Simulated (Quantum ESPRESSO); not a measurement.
# InAg: band structure with PBEsol

Crystal: InAg.

```
In Ag
1.0
     3.46479    0.00000    0.00000
     0.00000    3.46479    0.00000
     0.00000    0.00000    3.46479
In Ag
1 1
Direct
  0.50000 0.50000 0.50000
  0.00000 0.00000 0.00000
```

The cell comes from a database or a generator and needn't be the stable form of this composition.

| Quantity | Value |
| --- | --- |
| Program | Quantum ESPRESSO 7.5 |
| Task | band structure |
| Functional | PBEsol |
| Potentials or basis | PseudoDojo 0.4 SR PBEsol stringent |
| Cutoff | 1116 eV |
| Density cutoff | 4463 eV |
| k mesh | 8 × 8 × 8 |
| Occupations | fermi-dirac, width 0.05 eV |
| Spin | no spin polarisation |
| Mixing beta | 0.5 |
| Most SCF iterations | 120 |
| SCF threshold | 4e-10 Ry |

```yaml
Pressure: -2.6 GPa
Band_gap_on_the_k_mesh: none (metal or under the smearing width)
```

Levels at the corners of the path, in eV from the Fermi level:
| point | band 17 | band 18 | band 19 | band 20 | band 21 | band 22 | band 23 | band 24 |
| --- | --- | --- | --- | --- | --- | --- | --- | --- |
| Γ | -4.57 | -4.57 | -4.57 | 3.14 | 3.14 | 3.14 | 6.09 | 8.32 |
| X | -5.05 | -5.05 | -4.60 | -3.43 | 7.20 | 7.20 | 8.56 | 8.56 |
| M | -4.79 | -4.23 | -2.50 | -2.50 | -1.19 | 0.30 | 7.80 | 10.04 |
| Γ | -4.57 | -4.57 | -4.57 | 3.14 | 3.14 | 3.14 | 6.09 | 8.32 |
| R | -4.21 | -4.21 | -1.22 | 2.29 | 2.29 | 2.29 | 2.54 | 2.54 |
| X | -5.05 | -5.05 | -4.60 | -3.43 | 7.20 | 7.20 | 8.56 | 8.56 |
| M | -4.79 | -4.23 | -2.50 | -2.50 | -1.19 | 0.30 | 7.80 | 10.04 |
| R | -4.21 | -4.21 | -1.22 | 2.29 | 2.29 | 2.29 | 2.54 | 2.54 |

It took 43 s on 2 MPI ranks on Arm Neoverse V2 (shared host), peak memory 0.2 GiB a rank.

Caveat: spin-orbit coupling is left out, which moves the levels of the heavy elements.
